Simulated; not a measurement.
# MgO: the γ surface of a lattice plane, part 2 of 3

How does the energy of MgO (P6_3/mmc, No. 194; 12 atoms in the cell) change over two coordinates at once? A grid of runs gives the map.

DFT PBE, scalar-relativistic, plane waves, PAW. The steps go on from the part before.

### Step 8. Grid point (1/12, 2/12) of the map's two axes

Contents of input.yaml:

```yaml
crystal:
  lattice:
    - [-3.5213164963, 0.0, 0.0]
    - [-1.7606582481, -3.0495495406, 0.0]
    - [-0.5868860827, -0.5082582568, 12.7181472718]
  atoms:
    - { symbol: Mg, position: [0.6597208333, 0.652775, 0.08335] }
    - { symbol: Mg, position: [0.6319430556, 0.5972194444, 0.4166833333] }
    - { symbol: Mg, position: [0.6041652778, 0.5416638889, 0.7500166667] }
    - { symbol: Mg, position: [0.2569430556, 0.1805527778, 0.9166833333] }
    - { symbol: Mg, position: [0.3124986111, 0.2916638889, 0.2500166667] }
    - { symbol: Mg, position: [0.2847208333, 0.2361083333, 0.58335] }
    - { symbol: O, position: [0.5902763889, 0.5138861111, 0.9166833333] }
    - { symbol: O, position: [0.6458319444, 0.6249972222, 0.2500166667] }
    - { symbol: O, position: [0.6180541667, 0.5694416667, 0.58335] }
    - { symbol: O, position: [0.3263875, 0.3194416667, 0.08335] }
    - { symbol: O, position: [0.2986097222, 0.2638861111, 0.4166833333] }
    - { symbol: O, position: [0.2708319444, 0.2083305556, 0.7500166667] }
basis:
  ecutwfc: 520.0
kpoints:
  mp_grid: { grid: [7, 7, 2] }
hamiltonian:
  xc: pbe
  pseudopotentials: { kind: paw, paw: { folder: soft_1 } }
scf:
  occupations: { method: gaussian, width: 0.05 }
output:
  forces: true
  stress: true
  eigenvalues: true
```

Command:

```
$ dft run input.yaml --threads 2 --pin off --max-ram 4096MiB --backend cpu --events-out ev --progress --plain --runs-dir out
```

What it wrote, cut to the lines that bear on the results:

```text
[...]
SCF converged after 8 iterations
Free energy (F): -14963.531623 eV
[...]
E sigma→0 (E₀):  -14963.531623 eV
Fermi energy:    7.530420 eV
[...]
--- Forces (eV/Å), atoms counted from 1 ---
  atom   1  Mg     0.26803792     0.59965024     0.60689141
  atom   2  Mg     0.00107651     0.00040517     0.00157638
  atom   3  Mg    -0.04127119    -0.02750722    -0.02405983
  atom   4  Mg    -0.26803792    -0.59965024    -0.60689141
  atom   5  Mg     0.04127119     0.02750722     0.02405983
  atom   6  Mg    -0.00107651    -0.00040517    -0.00157638
  atom   7  O     -1.23795352    -0.76108100    -0.48392664
  atom   8  O      0.03032765     0.01178963    -0.00797794
[...]
--- Stress (GPa, compression-positive) ---
       -0.858718      -0.872778       4.285291
       -0.872774      -1.337958       3.673195
        4.285293       3.673193       2.868525
  P = ⅓ Tr σ = 0.2239 GPa (2.239 kbar)
--- Band table (eV; the first three rows and the last of 50) ---
[...]
```

It took 32 s on 2 threads of Arm Neoverse N1, shared host; peak memory 0.65 GiB.

On the map this point reads 84 meV/Å².

### Step 9. Variant: symmetry.detect false, dispersion d3bjatm, ecutwfc left out

Changes to input.yaml since step 8:

```diff
@@ -18,4 +18,3 @@
     - { symbol: O, position: [0.2708319444, 0.2083305556, 0.7500166667] }
-basis:
-  ecutwfc: 520.0
+  symmetry: { detect: false }
 kpoints:
@@ -25,2 +24,3 @@
   pseudopotentials: { kind: paw, paw: { folder: soft_1 } }
+  dispersion: d3bjatm
 scf:
@@ -29,3 +29,3 @@
   forces: true
+  eigenvalues: true
   stress: true
-  eigenvalues: true
```

Command:

```
$ dft run input.yaml --threads 2 --pin off --max-ram 4096MiB --backend cpu --events-out ev --progress --plain --runs-dir out
```

What it wrote:

```text
Warning: RAYON_NUM_THREADS=2 ignored (pool sized by the plan → 2); use --threads N
[... 9 set-up lines as earlier in the session ...]
Crystal: 12 atoms, lattice volume = 136.573 Å³
Basis set: ecut = 420 eV, 2649 PW (Γ), exchange–correlation on 48×48×180 points (8 copies of the dense FFT grid, shifted against one another)
Bands: 60, of which v1, the nominal top of the filled ones, is band 48 counted from 1 (47 counted from 0)
Symmetry: 1 space group operations
k-points: 50 of 98 (time reversal used)
[... 8 set-up lines as earlier in the session ...]
SCF iter   1: F=—  HF=-14966.824089 eV  |F-HF|=—  |Δ(HF+E_count)|=         —  Δρ=6.84e-2  dr2=4.91e0  ethr=3.10e-3  ⟨swp⟩=6.9  Hψ=12995  notcnv=0  defer=28
preconditioner: auto → Resta (q_TF=auto, 2.573 Å⁻¹)  ε∞=3.3  [insulator: Δε(μ)=2.906 eV  Ē_g=14.590 eV  σ=0.050 eV  W_gap=1.00  n_scr=48 (ndim 8)  ℏωp=22.0 eV  f_vac=0.000  D(μ)=0.00/eV (n_scr^D=0)  ε∞_Penn≈3.3]
SCF iter   2: F=—  HF=-14966.198949 eV  |F-HF|=—  |Δ(HF+E_count)|=   6.25e-1  Δρ=3.56e-2  dr2=1.69e0  ethr=3.10e-3  ⟨swp⟩=2.0  Hψ=5785  notcnv=0  defer=325
SCF iter   3: F=—  HF=-14966.168980 eV  |F-HF|=—  |Δ(HF+E_count)|=   3.00e-2  Δρ=6.20e-3  dr2=7.98e-2  ethr=1.76e-3  ⟨swp⟩=3.0  Hψ=4937  notcnv=0  defer=325
SCF iter   4: F=—  HF=-14966.182295 eV  |F-HF|=—  |Δ(HF+E_count)|=   1.33e-2  Δρ=1.60e-3  dr2=3.43e-3  ethr=8.32e-5  ⟨swp⟩=2.4  Hψ=4302  notcnv=0  defer=325
SCF iter   5: F=—  HF=-14966.186894 eV  |F-HF|=—  |Δ(HF+E_count)|=   4.60e-3  Δρ=2.79e-4  dr2=8.40e-5  ethr=3.57e-6  ⟨swp⟩=2.0  Hψ=3978  notcnv=0  defer=175
automatic band count: iteration 5 solves 57 bands in place of 60: the levels show a gap, and the empty bands left out lie too high to hold charge; the band table lists the bands solved (type scf.n_extra_bands for more)
SCF iter   6: F=—  HF=-14966.187679 eV  |F-HF|=—  |Δ(HF+E_count)|=   7.85e-4  Δρ=1.04e-4  dr2=8.81e-6  ethr=8.75e-8  ⟨swp⟩=2.0  Hψ=5195  notcnv=0  defer=175
SCF iter   7: F=—  HF=-14966.187686 eV  |F-HF|=—  |Δ(HF+E_count)|=   7.39e-6  Δρ=1.80e-5  dr2=3.61e-7  ethr=9.17e-9  ⟨swp⟩=2.0  Hψ=4475  notcnv=0  defer=175
SCF iter   8: F=-14966.187687 eV  HF=-14966.187687 eV  |F-HF|=1.71e-8  |Δ(HF+E_count)|=   2.26e-7  Δρ=5.79e-6  dr2=3.82e-8  ethr=1.04e-10  ⟨swp⟩=11.2  Hψ=12410  notcnv=0
SCF 1 converged in 8 iterations: F = -14966.187687 eV  dr2 = 3.82e-8
SCF converged after 8 iterations
Free energy (F): -14966.187687 eV
Harris-Foulkes:  -14966.187687 eV  (|F-HF|=1.71e-8)
Internal energy: -14966.187687 eV  (E = F + TS)
E sigma→0 (E₀):  -14966.187687 eV
Fermi energy:    7.530213 eV
--- Per-component energies (eV) ---
  E_band       = -1979.326899
  E_kinetic    = 1451.652033
  E_local      = -11571.102431  (includes V_loc(G=0)·N_el)
  E_nonlocal   = 1481.749350
  E_hartree    = 3970.801957
  E_xc         = -599.988342
  E_vxc        = -768.223265  (∫ρ·V_xc dr)
  E_paw        = -2779.835718  (= ΣΔE_a)
  E_vpaw       = -515.015762  (= ΣTr[D̂ρ^β])
  E_aug_tail   = 0.004325  (compensation charges beyond the density's cutoff)
  E_ewald      = -6916.794105
  E_disp       = -2.674754  (pairwise vdW)
  E_smearing   = -0.000000  (= −TS)
  E_closure    = -0.000000  (closes the sum)
  Σ components = -14966.187687   (vs F -14966.187687, Δ=0.00e0)
--- Forces (eV/Å), atoms counted from 1 ---
  atom   1  Mg     0.26652739     0.59716581     0.60678382
  atom   2  Mg     0.00107675     0.00040846     0.00151251
  atom   3  Mg    -0.04084799    -0.02715807    -0.02341276
  atom   4  Mg    -0.26652734    -0.59716581    -0.60678386
  atom   5  Mg     0.04084798     0.02715806     0.02341298
  atom   6  Mg    -0.00107677    -0.00040849    -0.00151184
  atom   7  O     -1.23787192    -0.76074478    -0.48541656
  atom   8  O      0.03036393     0.01182867    -0.00795793
  atom   9  O      0.00040505     0.00058859    -0.00092967
  atom  10  O      1.23787178     0.76074470     0.48541655
  atom  11  O     -0.00040503    -0.00058859     0.00092947
  atom  12  O     -0.03036393    -0.01182866     0.00795776
  max |Σ_I F_I| component: 4.83e-7 eV/Å
--- Stress (GPa, compression-positive) ---
       -3.914403      -0.866876       4.278321
       -0.866873      -4.395778       3.663719
        4.278322       3.663718      -0.149492
  P = ⅓ Tr σ = -2.8199 GPa (-28.199 kbar)
--- Band table (eV; the first three rows and the last of 50) ---
  k-point 0: bands = ["-66.8696", "-66.8615", "-66.5328", "-66.5276", "-66.5058", "-66.5058", "-33.6874", "-33.6383", "-33.6281", "-33.6065", "-33.5899", "-33.5889", "-33.3083", "-33.2964", "-33.2963", "-33.2854", "-33.2852", "-33.2828", "-33.2657", "-33.2653", "-33.2649", "-33.2642", "-33.2543", "-33.2472", "-10.9524", "-10.6257", "-10.6033", "-9.9648", "-9.9122", "-9.5924", "2.3285", "2.8285", "2.8672", "4.1468", "4.2198", "4.2281", "4.3078", "4.3251", "4.4049", "4.4937", "4.5474", "4.6495", "4.8217", "4.9287", "4.9321", "5.0138", "5.1324", "6.1377", "8.9227", "10.5301", "10.8023", "13.2054", "13.3422", "14.9708", "17.2413", "17.6477", "17.6505"]
  k-point 1: bands = ["-66.8696", "-66.8615", "-66.5328", "-66.5276", "-66.5058", "-66.5058", "-33.6874", "-33.6383", "-33.6281", "-33.6065", "-33.5899", "-33.5889", "-33.3083", "-33.2964", "-33.2963", "-33.2854", "-33.2852", "-33.2828", "-33.2657", "-33.2653", "-33.2649", "-33.2642", "-33.2542", "-33.2473", "-10.8729", "-10.8508", "-10.2934", "-10.2592", "-9.7258", "-9.6487", "2.4451", "2.4646", "3.4793", "3.5395", "4.1916", "4.2051", "4.2373", "4.3574", "4.4343", "4.5802", "4.5838", "4.7527", "4.8496", "4.9072", "5.0023", "5.0390", "5.3276", "5.8641", "9.3318", "9.6775", "11.8576", "12.0714", "14.4180", "14.4229", "17.4186", "17.5820", "17.8852"]
  k-point 2: bands = ["-66.8692", "-66.8618", "-66.5324", "-66.5277", "-66.5058", "-66.5057", "-33.6875", "-33.6433", "-33.6255", "-33.6084", "-33.5927", "-33.5880", "-33.3082", "-33.3021", "-33.2976", "-33.2886", "-33.2857", "-33.2819", "-33.2672", "-33.2661", "-33.2656", "-33.2641", "-33.2529", "-33.2481", "-10.8579", "-10.5611", "-10.5171", "-9.9496", "-9.8807", "-9.5985", "2.4750", "2.7062", "2.7487", "3.5673", "3.7937", "3.8823", "4.0513", "4.2757", "4.2935", "4.3016", "4.4939", "4.6276", "4.7693", "4.8574", "5.0815", "5.0935", "5.3734", "6.0541", "9.7515", "10.9328", "11.1761", "13.3759", "13.5147", "15.4230", "16.7406", "17.0553", "17.2934"]
  k-point 49: bands = ["-66.8668", "-66.8631", "-66.5300", "-66.5286", "-66.5055", "-66.5055", "-33.6871", "-33.6575", "-33.6247", "-33.6198", "-33.5955", "-33.5895", "-33.3179", "-33.3162", "-33.3048", "-33.2918", "-33.2908", "-33.2898", "-33.2701", "-33.2692", "-33.2671", "-33.2609", "-33.2541", "-33.2509", "-10.2653", "-10.1769", "-10.0206", "-9.9617", "-9.8941", "-9.7148", "2.1254", "2.2204", "2.2476", "2.3230", "3.2540", "3.2855", "3.3410", "3.3931", "3.8039", "4.0072", "4.1887", "4.2578", "4.6818", "4.9605", "5.0304", "5.1874", "5.2203", "5.8690", "12.7803", "12.9063", "13.0496", "13.2496", "13.8548", "14.1792", "15.4039", "15.7481", "16.5458"]
```

It took 35 s on 2 threads of Arm Neoverse N1, shared host; peak memory 0.53 GiB.

| run | ending | energy change | pressure (GPa) | gap (eV) | force (eV/Å) | cycles | time |
| --- | --- | --- | --- | --- | --- | --- | --- |
| step 8 | converged | 0 | 0.2 | 2.79 | 1.53 | 8 | 32 s |
| variant | converged | -221.3 meV/atom (dispersion and other settings together) | -2.8 | 2.79 | 1.53 | 8 | 35 s |

Changing the use of symmetry, dispersion term and cutoff moves the energy by -221.3 meV/atom, and the pressure goes from 0.2 to -2.8 GPa.

### Step 10. Point (4/12, 9/12) of the map's two axes

Contents of input.yaml:

```yaml
crystal:
  lattice:
    - [-3.5213164963, 0.0, 0.0]
    - [-1.7606582481, -3.0495495406, 0.0]
    - [-2.4942658515, -2.2871621555, 12.7181472718]
  atoms:
    - { symbol: Mg, position: [0.6388833333, 0.6041541667, 0.08335] }
    - { symbol: Mg, position: [0.5277722222, 0.3541541667, 0.4166833333] }
    - { symbol: Mg, position: [0.4166611111, 0.1041541667, 0.7500166667] }
    - { symbol: Mg, position: [0.0277722222, -0.3541791667, 0.9166833333] }
    - { symbol: Mg, position: [0.2499944444, 0.1458208333, 0.2500166667] }
    - { symbol: Mg, position: [0.1388833333, -0.1041791667, 0.58335] }
    - { symbol: O, position: [0.3611055556, -0.0208458333, 0.9166833333] }
    - { symbol: O, position: [0.5833277778, 0.4791541667, 0.2500166667] }
    - { symbol: O, position: [0.4722166667, 0.2291541667, 0.58335] }
    - { symbol: O, position: [0.30555, 0.2708208333, 0.08335] }
    - { symbol: O, position: [0.1944388889, 0.0208208333, 0.4166833333] }
    - { symbol: O, position: [0.0833277778, -0.2291791667, 0.7500166667] }
basis:
  ecutwfc: 520.0
kpoints:
  mp_grid: { grid: [7, 7, 2] }
hamiltonian:
  xc: pbe
  pseudopotentials: { kind: paw, paw: { folder: soft_1 } }
scf:
  occupations: { method: gaussian, width: 0.05 }
output:
  forces: true
  stress: true
  eigenvalues: true
```

Command:

```
$ dft run input.yaml --threads 2 --pin off --max-ram 4096MiB --backend cpu --events-out ev --progress --plain --runs-dir out
```

What it wrote, cut to the lines that bear on the results:

```text
[...]
SCF converged after 8 iterations
Free energy (F): -14962.853459 eV
[...]
E sigma→0 (E₀):  -14962.853459 eV
Fermi energy:    7.457788 eV
[...]
--- Forces (eV/Å), atoms counted from 1 ---
  atom   1  Mg     1.54986835    -0.61631793     1.82280656
  atom   2  Mg    -0.00073316    -0.00056496     0.00159833
  atom   3  Mg    -0.01264102     0.03243248    -0.01872631
  atom   4  Mg    -1.54986835     0.61631793    -1.82280656
  atom   5  Mg     0.01264102    -0.03243248     0.01872631
  atom   6  Mg     0.00073316     0.00056496    -0.00159833
  atom   7  O     -0.18623301     0.90155638    -0.30022132
  atom   8  O     -0.01909486    -0.01626823    -0.01122430
[...]
--- Stress (GPa, compression-positive) ---
       -2.175938       2.437324       4.244376
        2.437324      -2.311023      -4.135890
        4.244376      -4.135891       5.376347
  P = ⅓ Tr σ = 0.2965 GPa (2.965 kbar)
--- Band table (eV; the first three rows and the last of 50) ---
[...]
```

Run time: 30 s. Hardware: 2 threads of Arm Neoverse N1, shared host; peak memory 0.66 GiB.

Energy on the map's scale: 148 meV/Å².

### Step 11. Point (6/12, 9/12) of the map's two axes

Contents of input.yaml:

```yaml
crystal:
  lattice:
    - [-3.5213164963, 0.0, 0.0]
    - [-1.7606582481, -3.0495495406, 0.0]
    - [-3.0811519343, -2.2871621555, 12.7181472718]
  atoms:
    - { symbol: Mg, position: [0.6249916667, 0.6041541667, 0.08335] }
    - { symbol: Mg, position: [0.458325, 0.3541541667, 0.4166833333] }
    - { symbol: Mg, position: [0.2916583333, 0.1041541667, 0.7500166667] }
    - { symbol: Mg, position: [-0.1250083333, -0.3541791667, 0.9166833333] }
    - { symbol: Mg, position: [0.208325, 0.1458208333, 0.2500166667] }
    - { symbol: Mg, position: [0.0416583333, -0.1041791667, 0.58335] }
    - { symbol: O, position: [0.208325, -0.0208458333, 0.9166833333] }
    - { symbol: O, position: [0.5416583333, 0.4791541667, 0.2500166667] }
    - { symbol: O, position: [0.3749916667, 0.2291541667, 0.58335] }
    - { symbol: O, position: [0.2916583333, 0.2708208333, 0.08335] }
    - { symbol: O, position: [0.1249916667, 0.0208208333, 0.4166833333] }
    - { symbol: O, position: [-0.041675, -0.2291791667, 0.7500166667] }
basis:
  ecutwfc: 520.0
kpoints:
  mp_grid: { grid: [7, 7, 2] }
hamiltonian:
  xc: pbe
  pseudopotentials: { kind: paw, paw: { folder: soft_1 } }
scf:
  occupations: { method: gaussian, width: 0.05 }
output:
  forces: true
  stress: true
  eigenvalues: true
```

Command:

```
$ dft run input.yaml --threads 2 --pin off --max-ram 4096MiB --backend cpu --events-out ev --progress --plain --runs-dir out
```

What it wrote, cut to the lines that bear on the results:

```text
Warning: crystal.symmetry: narrowed to the stabiliser of the k-point mesh — unitary ops 4 → 2; excluded 2 operations that carry a point of the 7×7×2 mesh (shift [0, 0, 0]) off the mesh (the run samples exactly the mesh kpoints.mp_grid names, as under crystal.symmetry.detect: false, and [...]
Warning: RAYON_NUM_THREADS=2 ignored (pool sized by the plan → 2); use --threads N
[...]
[... 4 set-up lines as earlier in the session ...]
[...]
  atom   2  Mg    -0.00056929     0.00033181     0.00167414
  atom   3  Mg    -0.01007150     0.00581807    -0.01475014
  atom   4  Mg    -1.25735216     0.72592986    -3.76818088
  atom   5  Mg     0.01007150    -0.00581807     0.01475014
  atom   6  Mg     0.00056929    -0.00033181    -0.00167414
  atom   7  O     -0.17376203     0.10032493    -0.16285696
  atom   8  O     -0.01488949     0.00859800    -0.01599298
[...]
--- Stress (GPa, compression-positive) ---
       -5.103464       1.821438       3.503374
        1.821438      -3.000226      -2.022701
        3.503373      -2.022702       9.814497
  P = ⅓ Tr σ = 0.5703 GPa (5.703 kbar)
--- Band table (eV; the first three rows and the last of 50) ---
[...]
```

It took 30 s on 2 threads of Arm Neoverse N1, shared host; peak memory 0.66 GiB.

Energy on the map's scale: 243 meV/Å².

### Step 12. Grid point (3/12, 3/12) of the map's two axes

Contents of input.yaml:

```yaml
crystal:
  lattice:
    - [-3.5213164963, 0.0, 0.0]
    - [-1.7606582481, -3.0495495406, 0.0]
    - [-1.3204936861, -0.7623873852, 12.7181472718]
  atoms:
    - { symbol: Mg, position: [0.6458291667, 0.6458291667, 0.08335] }
    - { symbol: Mg, position: [0.5624958333, 0.5624958333, 0.4166833333] }
    - { symbol: Mg, position: [0.4791625, 0.4791625, 0.7500166667] }
    - { symbol: Mg, position: [0.1041625, 0.1041625, 0.9166833333] }
    - { symbol: Mg, position: [0.2708291667, 0.2708291667, 0.2500166667] }
    - { symbol: Mg, position: [0.1874958333, 0.1874958333, 0.58335] }
    - { symbol: O, position: [0.4374958333, 0.4374958333, 0.9166833333] }
    - { symbol: O, position: [0.6041625, 0.6041625, 0.2500166667] }
    - { symbol: O, position: [0.5208291667, 0.5208291667, 0.58335] }
    - { symbol: O, position: [0.3124958333, 0.3124958333, 0.08335] }
    - { symbol: O, position: [0.2291625, 0.2291625, 0.4166833333] }
    - { symbol: O, position: [0.1458291667, 0.1458291667, 0.7500166667] }
basis:
  ecutwfc: 520.0
kpoints:
  mp_grid: { grid: [7, 7, 2] }
hamiltonian:
  xc: pbe
  pseudopotentials: { kind: paw, paw: { folder: soft_1 } }
scf:
  occupations: { method: gaussian, width: 0.05 }
output:
  forces: true
  stress: true
  eigenvalues: true
```

Command:

```
$ dft run input.yaml --threads 2 --pin off --max-ram 4096MiB --backend cpu --events-out ev --progress --plain --runs-dir out
```

What it wrote, cut to the lines that bear on the results:

```text
[...]
SCF converged after 8 iterations
Free energy (F): -14961.868460 eV
[...]
E sigma→0 (E₀):  -14961.868460 eV
Fermi energy:    7.548756 eV
[...]
--- Forces (eV/Å), atoms counted from 1 ---
  atom   1  Mg     0.05778620     0.03336288     1.45064561
  atom   2  Mg     0.00155487     0.00089771     0.00535085
  atom   3  Mg    -0.04397387    -0.02538833    -0.08892648
  atom   4  Mg    -0.05778620    -0.03336288    -1.45064561
  atom   5  Mg     0.04397387     0.02538833     0.08892648
  atom   6  Mg    -0.00155487    -0.00089771    -0.00535085
  atom   7  O     -1.40278560    -0.80989864    -2.78471905
  atom   8  O      0.03951588     0.02281451    -0.02494651
[...]
--- Stress (GPa, compression-positive) ---
       -3.937757      -1.260873       4.270008
       -1.260873      -2.481826       2.465290
        4.270008       2.465290      11.132414
  P = ⅓ Tr σ = 1.5709 GPa (15.709 kbar)
--- Band table (eV; the first three rows and the last of 32) ---
[...]
```

Wall time 20 s (2 threads of Arm Neoverse N1, shared host); peak memory 0.56 GiB.

On the map this point reads 239 meV/Å².

### Step 13. Grid point (1/12, 1/12) of the map's two axes

Contents of input.yaml:

```yaml
crystal:
  lattice:
    - [-3.5213164963, 0.0, 0.0]
    - [-1.7606582481, -3.0495495406, 0.0]
    - [-0.440164562, -0.2541291284, 12.7181472718]
  atoms:
    - { symbol: Mg, position: [0.6597208333, 0.6597208333, 0.08335] }
    - { symbol: Mg, position: [0.6319430556, 0.6319430556, 0.4166833333] }
    - { symbol: Mg, position: [0.6041652778, 0.6041652778, 0.7500166667] }
    - { symbol: Mg, position: [0.2569430556, 0.2569430556, 0.9166833333] }
    - { symbol: Mg, position: [0.3124986111, 0.3124986111, 0.2500166667] }
    - { symbol: Mg, position: [0.2847208333, 0.2847208333, 0.58335] }
    - { symbol: O, position: [0.5902763889, 0.5902763889, 0.9166833333] }
    - { symbol: O, position: [0.6458319444, 0.6458319444, 0.2500166667] }
    - { symbol: O, position: [0.6180541667, 0.6180541667, 0.58335] }
    - { symbol: O, position: [0.3263875, 0.3263875, 0.08335] }
    - { symbol: O, position: [0.2986097222, 0.2986097222, 0.4166833333] }
    - { symbol: O, position: [0.2708319444, 0.2708319444, 0.7500166667] }
basis:
  ecutwfc: 520.0
kpoints:
  mp_grid: { grid: [7, 7, 2] }
hamiltonian:
  xc: pbe
  pseudopotentials: { kind: paw, paw: { folder: soft_1 } }
scf:
  occupations: { method: gaussian, width: 0.05 }
output:
  forces: true
  stress: true
  eigenvalues: true
```

Command:

```
$ dft run input.yaml --threads 2 --pin off --max-ram 4096MiB --backend cpu --events-out ev --progress --plain --runs-dir out
```

What it wrote, cut to the lines that bear on the results:

```text
Warning: RAYON_NUM_THREADS=2 ignored (pool sized by the plan → 2); use --threads N
[...]
[... 4 set-up lines as earlier in the session ...]
[...]
Crystal: 12 atoms, lattice volume = 136.573 Å³
[...]
  atom   5  Mg     0.03003769     0.01734227     0.01026462
  atom   6  Mg    -0.00058186    -0.00033594    -0.00067488
  atom   7  O     -0.85864564    -0.49573929    -0.16189533
  atom   8  O      0.01706702     0.00985365    -0.00352160
[...]
--- Stress (GPa, compression-positive) ---
       -0.601443      -0.198707       3.558206
       -0.198707      -0.371996       2.054331
        3.558206       2.054331       1.143248
  P = ⅓ Tr σ = 0.0566 GPa (0.566 kbar)
--- Band table (eV; the first three rows and the last of 32) ---
[...]
```

Wall time 19 s (2 threads of Arm Neoverse N1, shared host); peak memory 0.56 GiB.

Energy on the map's scale: 38 meV/Å².

(Part 2 of 3 ends here.)
